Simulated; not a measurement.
# NiO2: one candidate structure

Aim: relax NiO2 from this start, structure listed in a database for this formula (P-3m1, No. 164), and see where it ends.

Method: DFT r2SCAN, scalar-relativistic, plane waves, PAW.

## Step 1: The system as given

The structure is trigonal, space group P-3m1 (No. 164). Conventional cell: a = 2.799 Å, b = 2.799 Å, c = 4.618 Å, α = 90.00°, β = 90.00°, γ = 120.00°. Around Ni (site symmetry -3m) lie 6 O at 1.88 Å. O (site symmetry 3m) has 3 Ni at 1.88 Å as nearest neighbours.

Coordinates:

```cif
data_structure
_symmetry_space_group_name_H-M 'P 1'
_symmetry_Int_Tables_number 1
_cell_length_a 2.7988
_cell_length_b 2.7988
_cell_length_c 4.6183
_cell_angle_alpha 90.000
_cell_angle_beta 90.000
_cell_angle_gamma 120.000
_cell_volume 31.33
loop_
_atom_site_label
_atom_site_type_symbol
_atom_site_fract_x
_atom_site_fract_y
_atom_site_fract_z
_atom_site_occupancy
Ni1 Ni 0.00000 0.00000 0.50000 1
O1 O 0.66667 0.33333 0.70604 1
O2 O 0.33333 0.66667 0.29396 1
```

## Step 2: Quick check of gap, pressure and forces

Contents of input.yaml:

```yaml
crystal:
  lattice:
    - [2.798781865, 0.0, 0.0]
    - [-1.3993909325, 2.4238161948, 0.0]
    - [0.0, 0.0, 4.618273]
  atoms:
    - { symbol: Ni, position: [0.0, 0.0, 0.5], spin: 2.0 }
    - { symbol: O, position: [0.66666667, 0.33333333, 0.706039] }
    - { symbol: O, position: [0.33333333, 0.66666667, 0.293961] }
basis:
  ecutwfc: 500
kpoints:
  mp_grid: { grid: [6, 6, 4] }
hamiltonian:
  xc: r2scan
scf:
  occupations: { method: gaussian, width: 0.1 }
  lower_state_search: "off"
output:
  forces: true
  stress: true
  eigenvalues: true
  populations: true
magnetization:
  spin_polarized: true
```

On the command line:

```console
dft run input.yaml --threads 1 --pin off --max-ram 2560MiB --backend cpu --events-out ev --progress --plain --runs-dir out
```

Standard output:

```text
[... 59 lines left out ...]
SCF 1 converged in 21 iterations: F = -6979.895325 eV  dr2 = 2.44e-11
this state was not tested for a lower state beside it, because the mixer in use, unlike msr1, does not test its closes by its own steps (another_mixer; see scf.mixing.algorithm and scf.lower_state_search)
SCF converged after 21 iterations
Magnetization: 0.0000 μB (15.0000 up, 15.0000 down)
Absolute magnetization: 0.0000 μB (∫|ρ↑−ρ↓|, with the PAW one-centre terms)
Spin contamination: 0.0000 ħ² per cell (⟨S²⟩ above its minimum at these occupations)
Per-site moments (μB) at R_I (Å): [(9.291765364387821e-7, 0.7735333730568066), (-2.019915764656065e-7, 0.7735333730568066), (-2.019915764394186e-7, 0.7735333730568067)]
Free energy (F): -6979.895325 eV
Harris-Foulkes:  -6979.895325 eV  (|F-HF|=6.37e-12)
Internal energy: -6979.895325 eV  (E = F + TS)
E sigma→0 (E₀):  -6979.895325 eV
Fermi energy:    7.373378 eV
--- Per-component energies (eV) ---
  E_band       = -544.673909
  E_kinetic    = 623.979865
  E_local      = -6057.310230  (includes V_loc(G=0)·N_el)
  E_nonlocal   = 723.965801
  E_hartree    = 2539.104698
  E_xc         = -224.150857
  E_vxc        = -326.080376  (∫ρ·V_xc dr)
  E_paw        = -1950.788346  (= ΣΔE_a)
  E_vpaw       = -609.476273  (= ΣTr[D̂ρ^β])
  E_aug_tail   = 0.002269  (compensation charges beyond the density's cutoff)
  E_vtau       = 22.036014  (kinetic-family band-sum trace: ∫τ·v_τ [+ j·A + Jᵃ·Aᵃ] dr)
  E_ewald      = -2634.334574
  E_core_change = -0.363950  (= ΣΔE_core)
  E_smearing   = -0.000000  (= −TS)
  E_closure    = 0.000000  (closes the sum)
  Σ components = -6979.895325   (vs F -6979.895325, Δ=0.00e0)
--- Forces (eV/Å), atoms counted from 1 ---
  atom   1  Ni     0.00000000     0.00000000     0.00000000
  atom   2  O      0.00000000     0.00000000    -0.43186652
  atom   3  O      0.00000000    -0.00000000     0.43186652
  max |Σ_I F_I| component: 0.00e0 eV/Å
--- Stress (GPa, compression-positive) ---
       -6.034952       0.000000       0.000000
       -0.000000      -6.034952       0.000000
        0.000000       0.000000      -4.250895
  P = ⅓ Tr σ = -5.4403 GPa (-54.403 kbar)
--- Band table (eV; the first three rows and the last of 48) ---
  k-point 0 ↑: bands = ["-101.1418", "-60.0871", "-60.0871", "-59.8468", "-13.7164", "-11.3346", "0.8568", "1.3363", "1.3363", "4.3833", "4.3833", "5.8144", "5.8144", "6.1398", "6.1531", "9.3107", "9.3107", "15.2523", "18.8107", "22.7691"]
  k-point 1 ↑: bands = ["-101.1418", "-60.0871", "-60.0871", "-59.8468", "-13.6625", "-11.4269", "1.1575", "1.3413", "1.3413", "4.3818", "4.3818", "5.4058", "5.7949", "5.7949", "6.4365", "9.3319", "9.3319", "15.9841", "18.5825", "22.3254"]
  k-point 2 ↑: bands = ["-101.1418", "-60.0871", "-60.0871", "-59.8469", "-13.6045", "-11.5228", "1.3464", "1.3464", "1.5211", "4.3803", "4.3803", "4.8508", "5.7755", "5.7755", "6.4924", "9.3529", "9.3529", "17.4831", "17.5444", "21.9333"]
  k-point 23 ↓: bands = ["-101.1367", "-60.1219", "-60.1219", "-59.8385", "-11.6903", "-11.6903", "1.0899", "1.0899", "1.8653", "3.4464", "3.4464", "3.8645", "4.6388", "5.6914", "5.6914", "8.7371", "8.7371", "21.2943", "22.6707", "23.6505"]
--- Löwdin populations: 3 sites ---
  site symbol       q [e]    m [muB]
     0     Ni     16.6642     0.0000
     1      O      6.6092    -0.0000
     2      O      6.6092    -0.0000
  spilling = 0.003917 (of n_electrons = 30.000000)
```

Run time: 25 s. Hardware: 1 thread of Arm Neoverse N1, shared host; peak memory 0.39 GiB.

Per atom:

```tsv
atom	Löwdin electrons
Ni1	16.66
O2	6.61
O3	6.61
```

From the probe: pressure -5.4 GPa, largest force 0.43 eV/Å, gap on this mesh 1.52 eV. Stress or forces are large, so a loose relaxation on a coarse mesh comes first.

## Step 3: Coarse relaxation

Changes to input.yaml since step 2:

```diff
@@ -6,3 +6,3 @@
   atoms:
-    - { symbol: Ni, position: [0.0, 0.0, 0.5], spin: 2.0 }
+    - { symbol: Ni, position: [0.0, 0.0, 0.5] }
     - { symbol: O, position: [0.66666667, 0.33333333, 0.706039] }
@@ -22,4 +22,6 @@
   eigenvalues: true
-  populations: true
-magnetization:
-  spin_polarized: true
+relax:
+  adjacent_minimum: "off"
+  f_tol: 0.04
+  max_steps: 70
+  cell: { stress_tol: 0.4 }
```

On the command line:

```console
dft run input.yaml --threads 1 --pin off --max-ram 2560MiB --backend cpu --events-out ev --progress --plain --runs-dir out
```

Standard output:

```text
Warning: RAYON_NUM_THREADS=1 ignored (pool sized by the plan → 1); use --threads N
Engine: dft, aarch64-unknown-linux-gnu
Pseudopotentials: kind: paw
Pseudopotential: Ni, paw, valence charge 18, recommended cutoff 500 eV (meta_gga), Ni.paw
Pseudopotential: O, paw, valence charge 6, recommended cutoff 500 eV (meta_gga), O.paw
Functional definition: r2SCAN
  parameter k0 = 0.174
  parameter k1 = 0.065
  parameter a1 = 4.9479
  exchange = r2scan_x(k0 = k0, k1 = k1, a1 = a1)
  correlation = r2scan_c
Crystal: 3 atoms, lattice volume = 31.329 Å³
Basis set: ecut = 500 eV, 785 PW (Γ), exchange–correlation on 96×96×144 points (64 copies of the dense FFT grid, shifted against one another)
Bands: 19, of which v1, the nominal top of the filled ones, is band 15 counted from 1 (14 counted from 0)
Symmetry: 12 space group operations
Space group: P-3m1 (ITA 164), of the structure as read, at distance tolerance 3.2e-5 Å
k-points: 24 of 144
Non-local potential: Ni, projectors of the file, l = 0: 3, l = 1: 2, l = 2: 3, l = 3: 1
Non-local potential: O, projectors of the file, l = 0: 2, l = 1: 2, l = 2: 1
PAW form: soft (Blöchl's): semilocal exchange-correlation on the pseudo side does not see the compensation charge
PAW frozen core: Ni, regenerated for the run's functional (the file was generated under x = pbe(κ = 0.804, μ = 0.2195149727645171), c = pbe(β = 0.06672455060314922))
PAW frozen core: O, regenerated for the run's functional (the file was generated under x = pbe(κ = 0.804, μ = 0.2195149727645171), c = pbe(β = 0.06672455060314922))
PAW one-centre angular grid: Ni, 590 points (default); XC on 160 Gauss nodes
PAW one-centre angular grid: O, 302 points (default); XC on 160 Gauss nodes
Initial density: superposition of atomic densities (neutral atoms: chi_scale 0, normalization atom), corrected by the library's trained network
Initial wavefunctions: pseudopotential atomic-orbital guess
Functional: x = r2scan, c = r2scan; τ floored in thin density (d = 2e-4 eV/Å³)
SCF iter   1: F=-6979.747941 eV  HF=-6979.805785 eV  |F-HF|=5.78e-2  |Δ(HF+E_count)|=         —  Δρ=2.82e-2  dr2=1.95e-1  dr2_τ=1.39e-1  ethr=1.77e-3  ⟨swp⟩=6.1  Hψ=2152  notcnv=0
preconditioner: auto → none  [insulator: Δε(μ)=1.509 eV  Ē_g=13.590 eV  σ=0.100 eV  W_gap=1.00  n_scr=8 (ndim 8)  ℏωp=31.1 eV  f_vac=0.201  D(μ)=0.00/eV (n_scr^D=0)  ε∞_Penn≈6.2]
SCF iter   2: F=-6978.358183 eV  HF=-6980.089098 eV  |F-HF|=1.73e0  |Δ(HF+E_count)|=   2.83e-1  Δρ=8.82e-2  dr2=1.79e0  dr2_τ=4.57e-2  ethr=6.50e-4  ⟨swp⟩=3.2  Hψ=1158  notcnv=0  recentre
SCF iter   3: F=-6979.866194 eV  HF=-6979.895132 eV  |F-HF|=2.89e-2  |Δ(HF+E_count)|=   1.94e-1  Δρ=1.44e-2  dr2=4.35e-2  dr2_τ=9.11e-4  ethr=6.50e-4  ⟨swp⟩=3.2  Hψ=996  notcnv=0
SCF iter   4: F=-6979.893432 eV  HF=-6979.893710 eV  |F-HF|=2.78e-4  |Δ(HF+E_count)|=   1.42e-3  Δρ=7.34e-3  dr2=4.45e-3  dr2_τ=8.13e-4  ethr=1.45e-4  ⟨swp⟩=1.9  Hψ=728  notcnv=0
SCF iter   5: F=-6979.894010 eV  HF=-6979.895497 eV  |F-HF|=1.49e-3  |Δ(HF+E_count)|=   1.79e-3  Δρ=2.60e-3  dr2=1.79e-3  dr2_τ=7.05e-5  ethr=1.48e-5  ⟨swp⟩=2.0  Hψ=801  notcnv=0
SCF iter   6: F=-6979.895014 eV  HF=-6979.895355 eV  |F-HF|=3.41e-4  |Δ(HF+E_count)|=   1.42e-4  Δρ=1.23e-3  dr2=3.90e-4  dr2_τ=1.28e-5  ethr=5.95e-6  ⟨swp⟩=2.2  Hψ=727  notcnv=0
SCF iter   7: F=-6979.895291 eV  HF=-6979.895324 eV  |F-HF|=3.32e-5  |Δ(HF+E_count)|=   3.06e-5  Δρ=3.93e-4  dr2=3.81e-5  dr2_τ=4.46e-7  ethr=1.30e-6  ⟨swp⟩=1.0  Hψ=560  notcnv=0
SCF iter   8: F=-6979.895324 eV  HF=-6979.895325 eV  |F-HF|=8.31e-7  |Δ(HF+E_count)|=   5.35e-7  Δρ=6.03e-5  dr2=9.70e-7  dr2_τ=9.90e-9  ethr=1.27e-7  ⟨swp⟩=1.3  Hψ=475  notcnv=0
SCF iter   9: F=-6979.895325 eV  HF=-6979.895325 eV  |F-HF|=7.79e-10  |Δ(HF+E_count)|=   9.62e-9  Δρ=7.35e-6  dr2=6.08e-9  dr2_τ=5.63e-10  ethr=3.33e-10  ⟨swp⟩=4.0  Hψ=2170  notcnv=0
SCF 1 converged in 9 iterations: F = -6979.895325 eV  dr2 = 6.08e-9
relax step   1: F+E_penalty+E_count = -6979.89532482 eV  Δ(F+E_penalty+E_count) = +0.000e0 eV  max|allowed force component| = 4.318e-1 eV/Å  Δτ_max = 0.0000 Å  P = -5.441 GPa  Ω = 31.329 Å³  (9 SCF iters, dr2 threshold 1.00e-7 eV, accepted)
Crystal: 3 atoms, lattice volume = 31.067 Å³
Initial density: handed on by an earlier stage of this run
Initial wavefunctions: those handed on with the density
iter 1 solved again at ethr=4.37e-6 eV; its pass at ethr=3.10e-3 eV (dr2=1.31e-3 eV) is discarded
SCF iter   1: F=-6979.905234 eV  HF=-6979.904211 eV  |F-HF|=1.02e-3  |Δ(HF+E_count)|=         —  Δρ=2.67e-3  dr2=1.21e-3  dr2_τ=3.72e-3  ethr=4.37e-6  ⟨swp⟩=2.0  Hψ=2561  notcnv=0
preconditioner: auto → none  [insulator: Δε(μ)=1.543 eV  Ē_g=13.717 eV  σ=0.100 eV  W_gap=1.00  n_scr=8 (ndim 8)  ℏωp=31.2 eV  f_vac=0.201  D(μ)=0.00/eV (n_scr^D=0)  ε∞_Penn≈6.2]
SCF iter   2: F=-6979.900522 eV  HF=-6979.906653 eV  |F-HF|=6.13e-3  |Δ(HF+E_count)|=   2.44e-3  Δρ=5.08e-3  dr2=6.27e-3  dr2_τ=1.77e-4  ethr=4.03e-6  ⟨swp⟩=2.0  Hψ=899  notcnv=0  recentre
SCF iter   3: F=-6979.905491 eV  HF=-6979.906009 eV  |F-HF|=5.18e-4  |Δ(HF+E_count)|=   6.44e-4  Δρ=1.90e-3  dr2=6.85e-4  dr2_τ=2.21e-5  ethr=4.03e-6  ⟨swp⟩=2.1  Hψ=792  notcnv=0
SCF iter   4: F=-6979.905936 eV  HF=-6979.905938 eV  |F-HF|=1.89e-6  |Δ(HF+E_count)|=   7.13e-5  Δρ=4.55e-4  dr2=2.92e-5  dr2_τ=3.29e-6  ethr=2.28e-6  ⟨swp⟩=1.1  Hψ=570  notcnv=0
SCF iter   5: F=-6979.905951 eV  HF=-6979.905952 eV  |F-HF|=1.52e-6  |Δ(HF+E_count)|=   1.46e-5  Δρ=2.36e-4  dr2=8.08e-6  dr2_τ=8.90e-7  ethr=9.74e-8  ⟨swp⟩=2.0  Hψ=690  notcnv=0
SCF iter   6: F=-6979.905953 eV  HF=-6979.905955 eV  |F-HF|=2.09e-6  |Δ(HF+E_count)|=   2.71e-6  Δρ=6.55e-5  dr2=2.66e-6  dr2_τ=6.75e-8  ethr=2.69e-8  ⟨swp⟩=2.0  Hψ=684  notcnv=0
SCF iter   7: F=-6979.905953 eV  HF=-6979.905955 eV  |F-HF|=1.57e-6  |Δ(HF+E_count)|=   4.56e-7  Δρ=7.79e-5  dr2=1.91e-6  dr2_τ=7.83e-8  ethr=8.86e-9  ⟨swp⟩=2.2  Hψ=653  notcnv=0
SCF iter   8: F=-6979.905954 eV  HF=-6979.905954 eV  |F-HF|=2.68e-7  |Δ(HF+E_count)|=   2.10e-7  Δρ=3.56e-5  dr2=3.51e-7  dr2_τ=1.74e-8  ethr=6.35e-9  ⟨swp⟩=1.0  Hψ=456  notcnv=0
SCF iter   9: F=-6979.905954 eV  HF=-6979.905954 eV  |F-HF|=2.59e-8  |Δ(HF+E_count)|=   4.01e-8  Δρ=1.22e-5  dr2=3.95e-8  dr2_τ=2.12e-9  ethr=1.00e-9  ⟨swp⟩=4.2  Hψ=1698  notcnv=0
SCF 2 converged in 9 iterations: F = -6979.905954 eV  dr2 = 3.95e-8
relax step   2: F+E_penalty+E_count = -6979.90595425 eV  Δ(F+E_penalty+E_count) = -1.063e-2 eV  max|allowed force component| = 2.487e-1 eV/Å  Δτ_max = 0.0042 Å  P = -3.087 GPa  Ω = 31.067 Å³  energy of the carried Pulay correction = +2.628e-4 eV  (9 SCF iters, dr2 threshold 3.00e-7 eV, accepted)
Crystal: 3 atoms, lattice volume = 30.774 Å³
Basis set: ecut = 500 eV, 761 PW (Γ), exchange–correlation on 96×96×144 points (64 copies of the dense FFT grid, shifted against one another)
iter 1 solved again at ethr=1.07e-5 eV; its pass at ethr=3.10e-3 eV (dr2=3.22e-3 eV) is discarded
SCF iter   1: F=-6979.909038 eV  HF=-6979.908304 eV  |F-HF|=7.34e-4  |Δ(HF+E_count)|=         —  Δρ=4.13e-3  dr2=3.01e-3  dr2_τ=7.70e-3  ethr=1.07e-5  ⟨swp⟩=2.2  Hψ=2572  notcnv=0
preconditioner: auto → none  [insulator: Δε(μ)=1.578 eV  Ē_g=13.852 eV  σ=0.100 eV  W_gap=1.00  n_scr=8 (ndim 8)  ℏωp=31.4 eV  f_vac=0.201  D(μ)=0.00/eV (n_scr^D=0)  ε∞_Penn≈6.1]
SCF iter   2: F=-6979.895473 eV  HF=-6979.913017 eV  |F-HF|=1.75e-2  |Δ(HF+E_count)|=   4.71e-3  Δρ=8.71e-3  dr2=1.80e-2  dr2_τ=5.05e-4  ethr=1.00e-5  ⟨swp⟩=2.1  Hψ=971  notcnv=0  recentre
SCF iter   3: F=-6979.910190 eV  HF=-6979.911074 eV  |F-HF|=8.83e-4  |Δ(HF+E_count)|=   1.94e-3  Δρ=2.52e-3  dr2=1.17e-3  dr2_τ=3.81e-5  ethr=1.00e-5  ⟨swp⟩=2.2  Hψ=839  notcnv=0
SCF iter   4: F=-6979.910928 eV  HF=-6979.910947 eV  |F-HF|=1.82e-5  |Δ(HF+E_count)|=   1.27e-4  Δρ=5.19e-4  dr2=4.65e-5  dr2_τ=6.26e-6  ethr=3.89e-6  ⟨swp⟩=2.1  Hψ=767  notcnv=0
SCF iter   5: F=-6979.910951 eV  HF=-6979.910950 eV  |F-HF|=8.06e-7  |Δ(HF+E_count)|=   3.58e-6  Δρ=2.99e-4  dr2=1.02e-5  dr2_τ=1.39e-6  ethr=1.55e-7  ⟨swp⟩=2.2  Hψ=680  notcnv=0
SCF iter   6: F=-6979.910954 eV  HF=-6979.910955 eV  |F-HF|=5.70e-7  |Δ(HF+E_count)|=   4.69e-6  Δρ=6.05e-5  dr2=7.76e-7  dr2_τ=5.76e-8  ethr=3.39e-8  ⟨swp⟩=2.2  Hψ=766  notcnv=0
SCF iter   7: F=-6979.910955 eV  HF=-6979.910955 eV  |F-HF|=1.86e-7  |Δ(HF+E_count)|=  9.53e-10  Δρ=2.96e-5  dr2=2.30e-7  dr2_τ=7.70e-9  ethr=1.00e-9  ⟨swp⟩=5.5  Hψ=2015  notcnv=0
SCF 3 converged in 7 iterations: F = -6979.910955 eV  dr2 = 2.30e-7
relax step   3: F+E_penalty+E_count = -6979.91095467 eV  Δ(F+E_penalty+E_count) = -5.000e-3 eV  max|allowed force component| = 1.014e-2 eV/Å  Δτ_max = 0.0072 Å  P = +0.162 GPa  Ω = 30.774 Å³  energy of the carried Pulay correction = +5.598e-4 eV  (7 SCF iters, dr2 threshold 3.00e-7 eV, accepted)
Initial wavefunctions: pseudopotential atomic-orbital guess (no wavefunctions were taken with the density)
iter 1 solved again at ethr=1.16e-7 eV; its pass at ethr=3.10e-3 eV (dr2=3.49e-5 eV) is discarded
SCF iter   1: F=-6979.910393 eV  HF=-6979.910393 eV  |F-HF|=4.71e-9  |Δ(HF+E_count)|=         —  Δρ=8.02e-5  dr2=6.26e-7  dr2_τ=5.88e-7  ethr=1.16e-7  ⟨swp⟩=4.0  Hψ=3648  notcnv=0
preconditioner: auto → none  [insulator: Δε(μ)=1.573 eV  Ē_g=13.847 eV  σ=0.100 eV  W_gap=1.00  n_scr=8 (ndim 8)  ℏωp=31.4 eV  f_vac=0.203  D(μ)=0.00/eV (n_scr^D=0)  ε∞_Penn≈6.1]
SCF iter   2: F=-6979.910395 eV  HF=-6979.910396 eV  |F-HF|=8.45e-7  |Δ(HF+E_count)|=   2.72e-6  Δρ=6.02e-5  dr2=7.41e-7  dr2_τ=8.18e-8  ethr=2.09e-9  ⟨swp⟩=2.1  Hψ=757  notcnv=0
SCF iter   3: F=-6979.910392 eV  HF=-6979.910397 eV  |F-HF|=4.37e-6  |Δ(HF+E_count)|=   4.65e-7  Δρ=1.50e-4  dr2=4.95e-6  dr2_τ=1.20e-7  ethr=2.09e-9  ⟨swp⟩=2.0  Hψ=792  notcnv=0  recentre
SCF iter   4: F=-6979.910396 eV  HF=-6979.910396 eV  |F-HF|=4.14e-9  |Δ(HF+E_count)|=   4.96e-7  Δρ=1.05e-5  dr2=8.46e-9  dr2_τ=4.18e-9  ethr=2.09e-9  ⟨swp⟩=2.3  Hψ=700  notcnv=0
SCF iter   5: F=-6979.910396 eV  HF=-6979.910396 eV  |F-HF|=2.21e-10  |Δ(HF+E_count)|=   5.85e-9  Δρ=2.16e-6  dr2=4.96e-10  dr2_τ=1.68e-10  ethr=6.40e-12  ⟨swp⟩=4.2  Hψ=2270  notcnv=0
SCF 4 converged in 5 iterations: F = -6979.910396 eV  dr2 = 4.96e-10
relax step   4: F+E_penalty+E_count = -6979.91039612 eV  Δ(F+E_penalty+E_count) = +5.586e-4 eV  max|allowed force component| = 1.059e-2 eV/Å  Δτ_max = 0.0000 Å  P = +0.171 GPa  Ω = 30.774 Å³  stress off target by 2.02e-1 GPa  SCF on the basis re-selected at this cell (its energy is not comparable with the rows above)  (5 SCF iters)
basis re-selected at this cell: Δ(F+E_penalty+E_count) = +5.586e-4 eV, ΔP = +0.009 GPa vs the last step (what re-selecting the basis moved, of the pressure what is left beyond the Pulay correction that the steps carried, after the strain that the cell walked since its last selection, with what the two solves' SCF thresholds leave and, on support functions, any second-order correction that the steps lacked; it is no measure of the basis error at this ecutwfc). This SCF's stress stands 2.02e-1 GPa from its target on what of the cell is left free (relax.cell.stress_tol is 4.00e-1 GPa) and its largest allowed force component is 1.06e-2 eV/Å (relax.f_tol is 4.00e-2 eV/Å): within both
SCF converged after 5 iterations
Free energy (F): -6979.910396 eV
Harris-Foulkes:  -6979.910396 eV  (|F-HF|=2.21e-10)
Internal energy: -6979.910396 eV  (E = F + TS)
E sigma→0 (E₀):  -6979.910396 eV
Fermi energy:    7.693387 eV
--- Per-component energies (eV) ---
  E_band       = -539.114199
  E_kinetic    = 625.685796
  E_local      = -6086.027025  (includes V_loc(G=0)·N_el)
  E_nonlocal   = 723.766656
  E_hartree    = 2555.604557
  E_xc         = -224.701967
  E_vxc        = -326.868012  (∫ρ·V_xc dr)
  E_paw        = -1950.604309  (= ΣΔE_a)
  E_vpaw       = -608.940571  (= ΣTr[D̂ρ^β])
  E_aug_tail   = 0.002079  (compensation charges beyond the density's cutoff)
  E_vtau       = 22.059209  (kinetic-family band-sum trace: ∫τ·v_τ [+ j·A + Jᵃ·Aᵃ] dr)
  E_ewald      = -2623.272233
  E_core_change = -0.363950  (= ΣΔE_core)
  E_smearing   = -0.000000  (= −TS)
  E_closure    = -0.000000  (closes the sum)
  Σ components = -6979.910396   (vs F -6979.910396, Δ=0.00e0)
--- Forces (eV/Å), atoms counted from 1 ---
  atom   1  Ni    -0.00000000     0.00000000     0.00000000
  atom   2  O      0.00000000    -0.00000000     0.01058844
  atom   3  O      0.00000000     0.00000000    -0.01058844
  max |Σ_I F_I| component: 4.63e-18 eV/Å
--- Stress (GPa, compression-positive) ---
        0.202191       0.000000       0.000000
        0.000000       0.202191      -0.000000
        0.000000      -0.000000       0.109453
  P = ⅓ Tr σ = 0.1713 GPa (1.713 kbar)
--- Band table (eV; the first three rows and the last of 24) ---
  k-point 0: bands = ["-100.9239", "-59.8737", "-59.8737", "-59.6242", "-13.6684", "-11.1509", "0.9725", "1.4071", "1.4071", "4.5932", "4.5932", "6.0561", "6.0561", "6.3600", "6.4418", "9.6995", "9.6995", "15.7193", "19.2473"]
  k-point 1: bands = ["-100.9239", "-59.8737", "-59.8737", "-59.6242", "-13.6175", "-11.2409", "1.2714", "1.4117", "1.4117", "4.5917", "4.5917", "5.6265", "6.0380", "6.0380", "6.7345", "9.7194", "9.7194", "16.4544", "19.0472"]
  k-point 2: bands = ["-100.9239", "-59.8737", "-59.8737", "-59.6242", "-13.5631", "-11.3339", "1.4162", "1.4162", "1.6304", "4.5903", "4.5903", "5.0694", "6.0201", "6.0201", "6.8037", "9.7392", "9.7392", "17.9379", "18.0659"]
  k-point 23: bands = ["-100.9182", "-59.9128", "-59.9128", "-59.6148", "-11.5418", "-11.5418", "1.1732", "1.1732", "1.9853", "3.6313", "3.6313", "4.0652", "4.8566", "5.9634", "5.9634", "9.0872", "9.0872", "21.6639", "23.3815"]
--- Relaxed structure (3 steps of the walk, 3 accepted, 1 SCFs on fresh bases) ---
  F+E_penalty+E_count = -6979.91039612 eV   max|allowed force component| = 1.059e-2 eV/Å   (the final SCF, on the basis selected at the relaxed cell)
  cell:  # Å, volume = 30.7743 Å³
    - [2.77536697043159, 0.0, 0.0]
    - [-1.387683485215795, 2.403538301218012, 0.0]
    - [0.0, 0.0, 4.6133505369224475]
  atoms:
    - { symbol: Ni, position: [3.1061491019924384e-35, 0.0, 0.5] }
    - { symbol: O, position: [0.6666666666666666, 0.3333333333333333, 0.7035649627399422] }
    - { symbol: O, position: [0.3333333333333333, 0.6666666666666666, 0.29643503726005777] }
```

It took 23 s on 1 thread of Arm Neoverse N1, shared host; peak memory 0.39 GiB.

Step by step:

```csv
step,E - E(step 1) (eV/cell),largest force component (eV/Å),pressure (GPa),volume (Å³)
1,0.0000,0.4318,-5.44,31.33
2,-0.0106,0.2487,-3.09,31.07
3,-0.0156,0.0101,0.16,30.77
4,-0.0151,0.0106,0.17,30.77
```

Step 1 is the start. Step 4 repeats the geometry before it on a plane-wave basis chosen anew for that cell, so its energy need not be comparable with the rows above.

|  | before | after | change |
| --- | --- | --- | --- |
| a (Å) | 2.799 | 2.775 | -0.8 % |
| b (Å) | 2.799 | 2.775 | -0.8 % |
| c (Å) | 4.618 | 4.613 | -0.1 % |
| volume (Å³/atom) | 10.44 | 10.26 | -1.8 % |
| shortest distance (Å) | 1.875 | 1.857 | -1.0 % |
| space group (0.01 Å) | P-3m1 | P-3m1 | same |

Forces and stress were held to the start's 12 operations: a distortion of lower symmetry was not tested.

[end of part 1 of 2]
